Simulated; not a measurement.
# CaFe2As2: a trial structure relaxed

Aim: relax CaFe2As2 from this start, structure listed in a database for this formula (Fmmm, No. 69), and see where it ends.

Method: DFT PBE, scalar-relativistic, plane waves, PAW.

## 1. The system as given

Symmetry: Fmmm, No. 69, orthorhombic system. Conventional cell: a = 5.488 Å, b = 5.495 Å, c = 11.802 Å, α = 90.00°, β = 90.00°, γ = 90.00°. Around Ca (site symmetry mmm) lie 8 As at 3.11 Å and 8 Fe at 3.53 Å. Around Fe (site symmetry 222) lie 4 As at 2.45 Å and 4 Fe at 2.74 to 2.75 Å. As (site symmetry mm2) has 4 Fe at 2.45 Å and 1 As at 2.92 Å and 4 Ca at 3.11 Å in its first shell of neighbours.

Coordinates:

```
Ca Fe As
1.0
     0.00000    2.74760    5.90119
     2.74400    0.00000    5.90119
     2.74400    2.74760    0.00000
Ca Fe As
1 2 2
Direct
  0.50000 0.50000 0.50000
  0.25000 0.25000 0.25000
  0.75000 0.75000 0.75000
  0.87624 0.87624 0.12376
  0.12376 0.12376 0.87624
```

## 2. A first look at the start

Contents of input.yaml:

```yaml
crystal:
  lattice:
    - [0.0, 2.7476037344, 5.9011939204]
    - [2.7440008356, 0.0, 5.9011939204]
    - [2.7440008356, 2.7476037344, 0.0]
  atoms:
    - { symbol: Ca, position: [0.5, 0.5, 0.5] }
    - { symbol: Fe, position: [0.25, 0.25, 0.25], spin: 4.0 }
    - { symbol: Fe, position: [0.75, 0.75, 0.75], spin: 4.0 }
    - { symbol: As, position: [0.8762355, 0.8762355, 0.1237645] }
    - { symbol: As, position: [0.1237645, 0.1237645, 0.8762355] }
basis:
  ecutwfc: 420
kpoints:
  mp_grid: { grid: [6, 6, 6] }
hamiltonian:
  xc: pbe
scf:
  occupations: { method: gaussian, width: 0.1 }
  lower_state_search: "off"
output:
  forces: true
  stress: true
  eigenvalues: true
  populations: true
magnetization:
  spin_polarized: true
```

Started as:

```bash
dft run input.yaml --threads 1 --pin off --max-ram 2560MiB --backend cpu --events-out ev --progress --plain --runs-dir out
```

Standard output:

```text
[... 46 lines left out ...]
SCF 1 converged in 13 iterations: F = -20492.375551 eV  dr2 = 1.24e-8
SCF converged after 13 iterations
Magnetization: 4.8882 μB (38.4441 up, 33.5559 down)
Absolute magnetization: 5.2815 μB (∫|ρ↑−ρ↓|, with the PAW one-centre terms)
Spin contamination: 0.1824 ħ² per cell (⟨S²⟩ above its minimum at these occupations)
Per-site moments (μB) at R_I (Å): [(0.045874383107655826, 1.2822868642543395), (2.3718278085733915, 1.0095266577689732), (2.371827808573391, 1.0095266577689732), (-0.02657796694622015, 1.0095266577689732), (-0.026577966946220114, 1.0095266577689732)]
Free energy (F): -20492.375551 eV
Harris-Foulkes:  -20492.375551 eV  (|F-HF|=1.08e-8)
Internal energy: -20492.355310 eV  (E = F + TS)
E sigma→0 (E₀):  -20492.365431 eV
Entropy (-TS):   -0.020241 eV (-4.048 meV/atom)
Fermi energy:    12.647768 eV
--- Per-component energies (eV) ---
  E_band       = -1110.474391
  E_kinetic    = 1185.042082
  E_local      = -10047.003733  (includes V_loc(G=0)·N_el)
  E_nonlocal   = -832.294782
  E_hartree    = 4711.588744
  E_xc         = -531.216351
  E_vxc        = -633.141533  (∫ρ·V_xc dr)
  E_paw        = -7266.483740  (= ΣΔE_a)
  E_vpaw       = -206.266393  (= ΣTr[D̂ρ^β])
  E_aug_tail   = 0.001749  (compensation charges beyond the density's cutoff)
  E_ewald      = -7711.989280
  E_smearing   = -0.020241  (= −TS)
  E_closure    = 0.000000  (closes the sum)
  Σ components = -20492.375551   (vs F -20492.375551, Δ=0.00e0)
--- Forces (eV/Å), atoms counted from 1 ---
  atom   1  Ca     0.00000000    -0.00000000     0.00000000
  atom   2  Fe    -0.00000000    -0.00000000     0.00000000
  atom   3  Fe     0.00000000     0.00000000     0.00000000
  atom   4  As     0.00000000     0.00000000    -0.35121654
  atom   5  As    -0.00000000    -0.00000000     0.35121654
  max |Σ_I F_I| component: 5.55e-17 eV/Å
--- Stress (GPa, compression-positive) ---
       -0.959967       0.000000      -0.000000
        0.000000      -1.080459       0.000000
       -0.000000       0.000000      -1.742706
  P = ⅓ Tr σ = -1.2610 GPa (-12.610 kbar)
--- Band table (eV; the first three rows and the last of 92) ---
  k-point 0 ↑: bands = ["-75.7197", "-75.7034", "-41.8660", "-41.8657", "-41.7854", "-41.7843", "-41.6939", "-41.6758", "-28.4431", "-22.9413", "-22.9344", "-22.9342", "-22.9274", "-22.9273", "-22.9189", "-22.8901", "-22.8895", "-22.8812", "-22.8800", "-9.4716", "-9.4716", "-9.4499", "-0.0964", "1.9073", "6.3297", "8.4169", "8.5257", "8.5288", "9.2194", "9.9198", "9.9245", "10.3884", "10.6812", "10.9703", "11.5331", "11.5387", "11.8399", "13.3880", "13.5106", "13.5115", "14.8226", "15.3732", "16.4674", "16.7314", "16.8793", "17.3523", "17.3539", "17.5066"]
  k-point 1 ↑: bands = ["-75.7186", "-75.7044", "-41.8608", "-41.8604", "-41.7910", "-41.7899", "-41.6926", "-41.6770", "-28.4416", "-22.9412", "-22.9345", "-22.9343", "-22.9276", "-22.9274", "-22.9187", "-22.8898", "-22.8891", "-22.8813", "-22.8802", "-9.5006", "-9.4686", "-9.4459", "0.1087", "1.8825", "6.6137", "8.2060", "8.5565", "8.5736", "9.3426", "9.5190", "9.7984", "10.3758", "10.5842", "10.8484", "11.1520", "11.1557", "12.1582", "12.2787", "13.2894", "14.2752", "14.9303", "15.9654", "16.3478", "16.8268", "17.0844", "17.2955", "17.9309", "18.9033"]
  k-point 2 ↑: bands = ["-75.7156", "-75.7074", "-41.8466", "-41.8456", "-41.8063", "-41.8050", "-41.6893", "-41.6802", "-28.4386", "-22.9409", "-22.9347", "-22.9343", "-22.9279", "-22.9274", "-22.9184", "-22.8891", "-22.8884", "-22.8814", "-22.8805", "-9.5577", "-9.4626", "-9.4378", "0.6055", "1.8033", "7.1507", "7.5237", "8.5174", "8.7360", "9.0509", "9.4736", "9.6779", "10.2072", "10.5238", "10.5938", "10.6592", "10.7815", "11.7742", "12.5196", "13.4460", "13.7965", "15.2616", "16.0396", "16.1430", "16.6720", "17.2701", "17.3042", "18.9913", "19.1053"]
  k-point 45 ↓: bands = ["-72.9955", "-72.9774", "-39.1601", "-39.1593", "-39.1310", "-39.1104", "-39.0673", "-39.0666", "-28.4126", "-22.9502", "-22.9383", "-22.9381", "-22.9315", "-22.9314", "-22.9277", "-22.8909", "-22.8888", "-22.8844", "-22.8842", "-9.4496", "-9.4244", "-9.4244", "0.7060", "0.7636", "8.0010", "9.2136", "9.8290", "9.8296", "10.3344", "10.3358", "10.9128", "11.7319", "11.9520", "13.2755", "13.4849", "13.4879", "13.7310", "14.0678", "14.5132", "15.2308", "15.2379", "16.0694", "16.5643", "17.1839", "17.4957", "17.8500", "17.8696", "18.2209"]
--- Löwdin populations: 5 sites ---
  site symbol       q [e]    m [muB]
     0     Ca      8.4224    -0.0057
     1     Fe     15.5200     2.4271
     2     Fe     15.5200     2.4271
     3     As     15.8238     0.0310
     4     As     15.8238     0.0310
  spilling = 0.012361 (of n_electrons = 72.000000)
```

Run time: 37 s. Hardware: 1 thread of Arm Neoverse V1, shared host; peak memory 0.56 GiB.

Per atom:

```csv
atom,moment in the atom's sphere (μB),Löwdin electrons
Ca1,0.05,8.42
Fe2,2.37,15.52
Fe3,2.37,15.52
As4,-0.03,15.82
As5,-0.03,15.82
```

The Löwdin counts miss 0.89 of the 72 electrons, which the atomic orbitals do not span, so they are no charges.

From the probe: pressure -1.3 GPa, largest force 0.35 eV/Å, gap on this mesh none (metal). The gap decides the next run's mesh: 10×10×10 points.

## 3. Relaxing cell and atoms

Contents of input.yaml:

```yaml
crystal:
  lattice:
    - [0.0, 2.7476037344, 5.9011939204]
    - [2.7440008356, 0.0, 5.9011939204]
    - [2.7440008356, 2.7476037344, 0.0]
  atoms:
    - { symbol: Ca, position: [0.5, 0.5, 0.5] }
    - { symbol: Fe, position: [0.25, 0.25, 0.25], spin: 2.61 }
    - { symbol: Fe, position: [0.75, 0.75, 0.75], spin: 2.61 }
    - { symbol: As, position: [0.8762355, 0.8762355, 0.1237645] }
    - { symbol: As, position: [0.1237645, 0.1237645, 0.8762355] }
basis:
  ecutwfc: 420
kpoints:
  mp_grid: { grid: [10, 10, 10] }
hamiltonian:
  xc: pbe
scf:
  occupations: { method: gaussian, width: 0.1 }
output:
  forces: true
  stress: true
  eigenvalues: true
  populations: true
magnetization:
  spin_polarized: true
relax:
  adjacent_minimum: "off"
  f_tol: 0.01
  max_steps: 80
  cell: { stress_tol: 0.05 }
```

Started as:

```bash
dft run input.yaml --threads 1 --pin off --max-ram 2560MiB --backend cpu --events-out ev --progress --plain --runs-dir out
```

Standard output:

```text
Warning: RAYON_NUM_THREADS=1 ignored (pool sized by the plan → 1); use --threads N
Engine: dft, aarch64-unknown-linux-gnu
Pseudopotentials: kind: paw
Pseudopotential: Ca, paw, valence charge 10, recommended cutoff 420 eV (normal), Ca.paw
Pseudopotential: Fe, paw, valence charge 16, recommended cutoff 420 eV (normal), Fe.paw
Pseudopotential: As, paw, valence charge 15, recommended cutoff 420 eV (normal), As.paw
Functional definition: PBE
  parameter kappa = 0.804
  parameter beta = 0.06672455060314922
  exchange = pbe_x(kappa = kappa, mu = beta*pi^2/3)
  correlation = pbe_c(beta = beta)
Crystal: 5 atoms, lattice volume = 88.983 Å³
Basis set: ecut = 420 eV, 1759 PW (Γ), exchange–correlation on 90×90×54 points (8 copies of the dense FFT grid, shifted against one another)
Bands: 47, of which v1, the nominal top of the filled ones, is band 36 counted from 1 (35 counted from 0)
Symmetry: 8 space group operations
Space group: Fmmm (ITA 69), of the structure as read, at distance tolerance 4.5e-5 Å
Magnetic group: BNS 69.521 (UNI 619), of the structure as read, at distance tolerance 4.5e-5 Å
k-points: 171 of 1000
Non-local potential: Ca, projectors of the file, l = 0: 3, l = 1: 2, l = 2: 2
Non-local potential: Fe, projectors of the file, l = 0: 3, l = 1: 2, l = 2: 3, l = 3: 1
Non-local potential: As, projectors of the file, l = 0: 2, l = 1: 2, l = 2: 3, l = 3: 1
PAW form: soft (Blöchl's): semilocal exchange-correlation on the pseudo side does not see the compensation charge
PAW one-centre angular grid: Ca, 110 points (default); XC on 64 Gauss nodes
PAW one-centre angular grid: Fe, 590 points (default); XC on 64 Gauss nodes
PAW one-centre angular grid: As, 590 points (default); XC on 64 Gauss nodes
Initial density: superposition of atomic densities (chi_scale 0.1, normalization cell, long waves kept (reshape's long-wave potential 0.02 eV rms))
Starting moments: Σ|m| = 5.22 μB on 2 of 5 sites
Initial wavefunctions: pseudopotential atomic-orbital guess
Functional: x = pbe(κ = 0.804, μ = 0.2195149727645171), c = pbe(β = 0.06672455060314922)
SCF iter   1: F=—  HF=-20491.727111 eV  |F-HF|=—  |Δ(HF+E_count)|=         —  Δρ=3.33e-2 (↑2.81e-2 ↓3.33e-2)  dr2=4.20e0  dr2_m=2.25e-1  M=5.217 μB ∫|m|=5.504 μB  β_m=0.30  ethr=3.10e-3  ⟨swp⟩=7.7  Hψ=67605  notcnv=0  defer=7
Mixer restart at iter 1: flushing history
preconditioner: auto → Kerker (q_TF=auto, 2.634 Å⁻¹)  [metal: Δε(μ)=0.002 eV  Ē_g=6.259 eV  σ=0.100 eV  W_gap=0.01  n_scr=32 (ndim 8)  ℏωp=20.8 eV  f_vac=0.000  D(μ)=3.74/eV (n_scr^D=32)]
spin=Collinear: Kerker preconditioning applied to the charge; magnetization (m = ρ↑ − ρ↓) channel mixes plain (no charge-response kernel on spin).
SCF iter   2: F=—  HF=-20491.622396 eV  |F-HF|=—  |Δ(HF+E_count)|=   1.05e-1  Δρ=2.12e-2 (↑2.12e-2 ↓2.09e-2)  dr2=1.76e0  dr2_m=1.09e-1  M=5.177 μB ∫|m|=5.472 μB  β_m=0.55  ethr=3.10e-3  ⟨swp⟩=2.2  Hψ=21187  notcnv=0  defer=1269
SCF iter   3: F=—  HF=-20492.409565 eV  |F-HF|=—  |Δ(HF+E_count)|=   7.87e-1  Δρ=8.53e-3 (↑7.62e-3 ↓8.53e-3)  dr2=2.82e-1  dr2_m=7.28e-3  M=5.053 μB ∫|m|=5.398 μB  β_m=0.60  ethr=2.44e-3  ⟨swp⟩=3.0  Hψ=26373  notcnv=0  defer=1269
SCF iter   4: F=—  HF=-20492.418298 eV  |F-HF|=—  |Δ(HF+E_count)|=         —  Δρ=1.03e-2 (↑3.12e-3 ↓1.03e-2)  dr2=2.80e-1  dr2_m=1.88e-2  M=4.906 μB ∫|m|=5.263 μB  β_m=0.60  ethr=3.91e-4  ⟨swp⟩=2.5  Hψ=27098  notcnv=0  defer=1434
Mixer restart at iter 4: flushing history
SCF iter   5: F=—  HF=-20492.413216 eV  |F-HF|=—  |Δ(HF+E_count)|=   5.08e-3  Δρ=6.68e-3 (↑6.68e-3 ↓3.31e-3)  dr2=5.87e-2  dr2_m=7.09e-3  M=4.908 μB ∫|m|=5.270 μB  β_m=0.63  ethr=3.89e-4  ⟨swp⟩=2.0  Hψ=21313  notcnv=0  defer=1434
SCF iter   6: F=—  HF=-20492.401341 eV  |F-HF|=—  |Δ(HF+E_count)|=   1.19e-2  Δρ=2.70e-3 (↑2.07e-3 ↓2.70e-3)  dr2=4.78e-2  dr2_m=2.50e-4  M=4.927 μB ∫|m|=5.286 μB  β_m=0.60  ethr=8.16e-5  ⟨swp⟩=2.0  Hψ=32765  notcnv=0  defer=1416
SCF iter   7: F=—  HF=-20492.393543 eV  |F-HF|=—  |Δ(HF+E_count)|=   7.80e-3  Δρ=2.05e-3 (↑6.30e-4 ↓2.05e-3)  dr2=4.00e-3  dr2_m=9.07e-4  M=4.954 μB ∫|m|=5.317 μB  β_m=0.80  ethr=6.63e-5  ⟨swp⟩=2.0  Hψ=21014  notcnv=0  defer=1413
SCF iter   8: F=—  HF=-20492.395726 eV  |F-HF|=—  |Δ(HF+E_count)|=   2.18e-3  Δρ=5.33e-4 (↑5.33e-4 ↓5.20e-4)  dr2=1.21e-3  dr2_m=7.22e-6  M=4.980 μB ∫|m|=5.347 μB  β_m=0.90  ethr=5.56e-6  ⟨swp⟩=2.0  Hψ=24496  notcnv=0  defer=1413
SCF iter   9: F=—  HF=-20492.395798 eV  |F-HF|=—  |Δ(HF+E_count)|=   7.25e-5  Δρ=3.06e-4 (↑2.61e-4 ↓3.06e-4)  dr2=3.17e-4  dr2_m=9.74e-7  M=4.980 μB ∫|m|=5.349 μB  β_m=0.95  ethr=1.67e-6  ⟨swp⟩=1.8  Hψ=16743  notcnv=0  defer=1413
SCF iter  10: F=—  HF=-20492.395774 eV  |F-HF|=—  |Δ(HF+E_count)|=   2.49e-5  Δρ=3.34e-5 (↑1.74e-5 ↓3.34e-5)  dr2=2.25e-6  dr2_m=1.80e-7  M=4.982 μB ∫|m|=5.351 μB  β_m=0.98  ethr=4.41e-7  ⟨swp⟩=2.0  Hψ=18681  notcnv=0  defer=1413
SCF iter  11: F=—  HF=-20492.395775 eV  |F-HF|=—  |Δ(HF+E_count)|=   9.66e-7  Δρ=1.62e-5 (↑8.37e-6 ↓1.62e-5)  dr2=7.26e-7  dr2_m=3.73e-8  M=4.982 μB ∫|m|=5.351 μB  β_m=0.79  ethr=3.12e-9  ⟨swp⟩=2.0  Hψ=25344  notcnv=0  defer=1413
SCF iter  12: F=—  HF=-20492.395774 eV  |F-HF|=—  |Δ(HF+E_count)|=   4.45e-7  Δρ=1.67e-5 (↑4.23e-6 ↓1.67e-5)  dr2=4.69e-7  dr2_m=5.26e-8  M=4.982 μB ∫|m|=5.351 μB  β_m=0.89  ethr=1.01e-9  ⟨swp⟩=2.0  Hψ=25013  notcnv=0  defer=1413
SCF iter  13: F=—  HF=-20492.395774 eV  |F-HF|=—  |Δ(HF+E_count)|=   1.24e-7  Δρ=2.54e-6 (↑2.05e-6 ↓2.54e-6)  dr2=2.21e-8  dr2_m=1.98e-10  M=4.982 μB ∫|m|=5.351 μB  β_m=0.95  ethr=6.51e-10  ⟨swp⟩=2.0  Hψ=20133  notcnv=0  defer=1413
SCF iter  14: F=-20492.395774 eV  HF=-20492.395774 eV  |F-HF|=4.80e-10  |Δ(HF+E_count)|=  6.22e-10  Δρ=5.16e-7 (↑4.85e-7 ↓5.16e-7)  dr2=1.51e-9  dr2_m=9.72e-12  M=4.982 μB ∫|m|=5.351 μB  ethr=3.06e-11  ⟨swp⟩=8.4  Hψ=62755  notcnv=0
SCF 1 converged in 14 iterations: F = -20492.395774 eV  dr2 = 1.51e-9
relax step   1: F+E_penalty+E_count = -20492.39577421 eV  Δ(F+E_penalty+E_count) = +0.000e0 eV  max|allowed force component| = 3.301e-1 eV/Å  Δτ_max = 0.0000 Å  P = -1.010 GPa  Ω = 88.983 Å³  (14 SCF iters, dr2 threshold 1.00e-7 eV, accepted)
[... from here on, the SCF cycles and remarks between the steps are left out ...]
relax step   2: F+E_penalty+E_count = -20492.40626344 eV  Δ(F+E_penalty+E_count) = -1.049e-2 eV  max|allowed force component| = 1.456e-1 eV/Å  Δτ_max = 0.0220 Å  P = -0.715 GPa  Ω = 88.996 Å³  energy of the carried Pulay correction = -2.816e-6 eV  (8 SCF iters, dr2 threshold 5.00e-7 eV, accepted)
relax step   3: F+E_penalty+E_count = -20492.41007407 eV  Δ(F+E_penalty+E_count) = -3.811e-3 eV  max|allowed force component| = 6.659e-3 eV/Å  Δτ_max = 0.0131 Å  P = +0.098 GPa  Ω = 88.269 Å³  energy of the carried Pulay correction = +1.598e-4 eV  (9 SCF iters, dr2 threshold 5.00e-7 eV, accepted)
relax step   4: F+E_penalty+E_count = -20492.41019709 eV  Δ(F+E_penalty+E_count) = -1.230e-4 eV  max|allowed force component| = 3.996e-3 eV/Å  Δτ_max = 0.0016 Å  P = +0.004 GPa  Ω = 88.378 Å³  energy of the carried Pulay correction = +1.353e-4 eV  (7 SCF iters, dr2 threshold 6.83e-8 eV, accepted)
relax step   5: F+E_penalty+E_count = -20492.41029758 eV  Δ(F+E_penalty+E_count) = -1.005e-4 eV  max|allowed force component| = 6.259e-3 eV/Å  Δτ_max = 0.0003 Å  P = -0.026 GPa  Ω = 88.378 Å³  energy of the carried Pulay correction = +1.353e-4 eV  (8 SCF iters, dr2 threshold 1.33e-8 eV, accepted)
relax step   6: F+E_penalty+E_count = -20492.41037551 eV  Δ(F+E_penalty+E_count) = -7.793e-5 eV  max|allowed force component| = 1.981e-3 eV/Å  Δτ_max = 0.0015 Å  P = -0.005 GPa  Ω = 88.304 Å³  energy of the carried Pulay correction = +1.520e-4 eV  (8 SCF iters, dr2 threshold 1.00e-8 eV, accepted)
relax step   7: F+E_penalty+E_count = -20492.41022728 eV  Δ(F+E_penalty+E_count) = +1.482e-4 eV  max|allowed force component| = 1.964e-3 eV/Å  Δτ_max = 0.0000 Å  P = -0.005 GPa  Ω = 88.304 Å³  stress off target by 1.85e-2 GPa  SCF on the basis re-selected at this cell (its energy is not comparable with the rows above)  (9 SCF iters)
basis re-selected at this cell: Δ(F+E_penalty+E_count) = +1.482e-4 eV, ΔP = +0.000 GPa vs the last step (what re-selecting the basis moved, of the pressure what is left beyond the Pulay correction that the steps carried, after the strain that the cell walked since its last selection, with what the two solves' SCF thresholds leave and, on support functions, any second-order correction that the steps lacked; it is no measure of the basis error at this ecutwfc). This SCF's stress stands 1.85e-2 GPa from its target on what of the cell is left free (relax.cell.stress_tol is 5.00e-2 GPa) and its largest allowed force component is 1.96e-3 eV/Å (relax.f_tol is 1.00e-2 eV/Å): within both
SCF converged after 9 iterations
Magnetization: 4.8099 μB (38.4049 up, 33.5951 down)
Absolute magnetization: 5.1689 μB (∫|ρ↑−ρ↓|, with the PAW one-centre terms)
Spin contamination: 0.1669 ħ² per cell (⟨S²⟩ above its minimum at these occupations)
Per-site moments (μB) at R_I (Å): [(0.041841530355197755, 1.2881545869155169), (2.3186287573768567, 0.9979925504275478), (2.3186287573768563, 0.9979925504275478), (-0.02141439226413699, 0.9979925504275478), (-0.021414392264136873, 0.9979925504275478)]
Free energy (F): -20492.410227 eV
Harris-Foulkes:  -20492.410227 eV  (|F-HF|=3.64e-12)
Internal energy: -20492.393387 eV  (E = F + TS)
E sigma→0 (E₀):  -20492.401807 eV
Entropy (-TS):   -0.016840 eV (-3.368 meV/atom)
Fermi energy:    12.772027 eV
--- Per-component energies (eV) ---
  E_band       = -1102.416824
  E_kinetic    = 1186.785351
  E_local      = -10104.090393  (includes V_loc(G=0)·N_el)
  E_nonlocal   = -832.905315
  E_hartree    = 4743.885072
  E_xc         = -531.857699
  E_vxc        = -634.016945  (∫ρ·V_xc dr)
  E_paw        = -7266.295722  (= ΣΔE_a)
  E_vpaw       = -205.961153  (= ΣTr[D̂ρ^β])
  E_aug_tail   = 0.001715  (compensation charges beyond the density's cutoff)
  E_ewald      = -7687.916396
  E_smearing   = -0.016840  (= −TS)
  E_closure    = 0.000000  (closes the sum)
  Σ components = -20492.410227   (vs F -20492.410227, Δ=0.00e0)
--- Forces (eV/Å), atoms counted from 1 ---
  atom   1  Ca     0.00000000     0.00000000    -0.00000000
  atom   2  Fe    -0.00000000     0.00000000    -0.00000000
  atom   3  Fe     0.00000000    -0.00000000     0.00000000
  atom   4  As     0.00000000     0.00000000     0.00196402
  atom   5  As    -0.00000000    -0.00000000    -0.00196402
  max |Σ_I F_I| component: 5.11e-28 eV/Å
--- Stress (GPa, compression-positive) ---
        0.002529       0.000000      -0.000000
        0.000000       0.002001       0.000000
       -0.000000      -0.000000      -0.018511
  P = ⅓ Tr σ = -0.0047 GPa (-0.047 kbar)
--- Band table (eV; the first three rows and the last of 342) ---
  k-point 0 ↑: bands = ["-75.5580", "-75.5419", "-41.7117", "-41.7117", "-41.6313", "-41.6313", "-41.5255", "-41.5075", "-28.3500", "-22.8170", "-22.8126", "-22.8126", "-22.8067", "-22.8067", "-22.7973", "-22.7722", "-22.7713", "-22.7612", "-22.7600", "-9.3776", "-9.3776", "-9.3531", "-0.0306", "1.9812", "6.4863", "8.4991", "8.5913", "8.5914", "9.3230", "9.9533", "9.9533", "10.6119", "10.8237", "11.0965", "11.6299", "11.6299", "11.9646", "13.5190", "13.7776", "13.7776", "14.9796", "15.6679", "16.5911", "16.8392", "17.0105", "17.4507", "17.4507"]
[... 3 lines left out ...]
--- Relaxed structure (6 steps of the walk, 6 accepted, 1 SCFs on fresh bases) ---
  F+E_penalty+E_count = -20492.41022728 eV   max|allowed force component| = 1.964e-3 eV/Å   (the final SCF, on the basis selected at the relaxed cell)
  cell:  # Å, volume = 88.3035 Å³
    - [2.5400507336282804e-33, 2.7500559105109237, 5.838049460334087]
    - [2.7500390095174736, 2.4578546842039355e-33, 5.838049460334087]
    - [2.7500390095174736, 2.7500559105109237, 4.5157182614071976e-34]
  atoms:
    - { symbol: Ca, position: [0.5000000000000001, 0.5000000000000001, 0.4999999999999999] }
    - { symbol: Fe, position: [0.25000000000000006, 0.25000000000000006, 0.24999999999999994] }
    - { symbol: Fe, position: [0.7500000000000002, 0.75, 0.7499999999999999] }
    - { symbol: As, position: [0.873281247049864, 0.873281247049864, 0.1267187529501359] }
    - { symbol: As, position: [0.12671875295013627, 0.12671875295013627, 0.8732812470498637] }
--- Löwdin populations: 5 sites ---
  site symbol       q [e]    m [muB]
     0     Ca      8.4221    -0.0067
     1     Fe     15.5325     2.3767
     2     Fe     15.5325     2.3767
     3     As     15.8091     0.0425
     4     As     15.8091     0.0425
  spilling = 0.012429 (of n_electrons = 72.000000)
```

It took 13 min on 1 thread of Arm Neoverse V1, shared host; peak memory 1.1 GiB.

The steps of the relaxation:

| step | E - E(step 1) (eV/cell) | largest force component (eV/Å) | pressure (GPa) | volume (Å³) |
| --- | --- | --- | --- | --- |
| 1 | 0.0000 | 0.3301 | -1.01 | 88.98 |
| 2 | -0.0105 | 0.1456 | -0.72 | 89.00 |
| 3 | -0.0143 | 0.0067 | 0.10 | 88.27 |
| 4 | -0.0144 | 0.0040 | 0.00 | 88.38 |
| 5 | -0.0145 | 0.0063 | -0.03 | 88.38 |
| 6 | -0.0146 | 0.0020 | -0.01 | 88.30 |
| 7 | -0.0145 | 0.0020 | 0.00 | 88.30 |

Step 1 is the start. Step 7 repeats the geometry before it on a plane-wave basis chosen anew for that cell, so its energy need not be comparable with the rows above.

Lengths and angles in the start's conventional setting:

|  | before | after | change |
| --- | --- | --- | --- |
| a (Å) | 5.488 | 5.500 | +0.2 % |
| b (Å) | 5.495 | 5.500 | +0.1 % |
| c (Å) | 11.802 | 11.676 | -1.1 % |
| volume (Å³/atom) | 17.80 | 17.66 | -0.8 % |
| shortest distance (Å) | 2.447 | 2.419 | -1.1 % |
| space group (0.01 Å) | Fmmm | I4/mmm | changed |

Per atom:

```csv
atom,moment in the atom's sphere (μB),Löwdin electrons
Ca1,0.04,8.42
Fe2,2.32,15.53
Fe3,2.32,15.53
As4,-0.02,15.81
As5,-0.02,15.81
```

The Löwdin counts miss 0.90 of the 72 electrons, which the atomic orbitals do not span, so they are no charges.

(Continued in part 2 of 2.)
